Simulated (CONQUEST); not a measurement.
## LuC2 under changes of volume

One of the cells (12.838 Å³/atom); the others are scaled copies at fixed shape and fractional positions:

```xyz
6
Lattice="3.5659 0.0000 0.0000 0.0000 3.5659 0.0000 0.0000 0.0000 6.0579" Properties=species:S:1:pos:R:3 pbc="T T T"
Lu    0.0000    0.0000    0.0000
Lu    1.7830    1.7830    3.0290
C     0.0000    0.0000    2.3751
C     1.7830    1.7830    5.4040
C     0.0000    0.0000    3.6828
C     1.7830    1.7830    0.6539
```

The cell comes from a database or a generator and needn't be the stable form of this composition.

| Item | Value |
| --- | --- |
| Program | CONQUEST 1.3 |
| Functional | PBE |
| Potentials or basis | PseudoDojo NC PBE, DZP, grid of 36 × 36 × 60 points |
| k mesh | 8 × 8 × 5 |
| Occupations | fermi-dirac, width 0.05 eV |
| Spin | no spin polarisation |

| volume (Å³/atom) | energy over the lowest point (meV/atom) | pressure (GPa) | largest force (eV/Å) |
| --- | --- | --- | --- |
| 12.068 | 22.73 | 9.3 | 2.636 |
| 12.325 | 8.61 | 7.9 | 2.106 |
| 12.582 | 0.00 | 2.1 | 1.612 |
| 12.838 | 1.29 | -2.6 | 1.152 |
| 13.095 | 5.71 | -2.5 | 0.714 |
| 13.352 | ? | ? | ? |
| 13.609 | 22.80 | -10.1 | 0.072 |

Task: What does the run at 13.352 Å³/atom give?

Result: Energy over the lowest point 11.08 meV/atom; pressure -4.6 GPa; largest force 0.314 eV/Å.

The energies don't lie on one smooth curve, so no fit is given. 

Energies are extrapolated to zero smearing.

Caveats: the basis of atomic orbitals isn't converged, which shifts pressures, moduli and gaps; forces of over 1 eV/Å show positions far from the minimum, so gaps and moduli don't describe the material at rest (some runs).

Time and hardware: 7 timed runs behind this (PBE equation of state) needed 2.4 to 2.8 min of wall time each (median 2.5 min), on one thread of Intel Xeon 6975P-C (Granite Rapids). Launch command: `OMP_NUM_THREADS=1 Conquest`. The hosts were shared, so the times are rough.
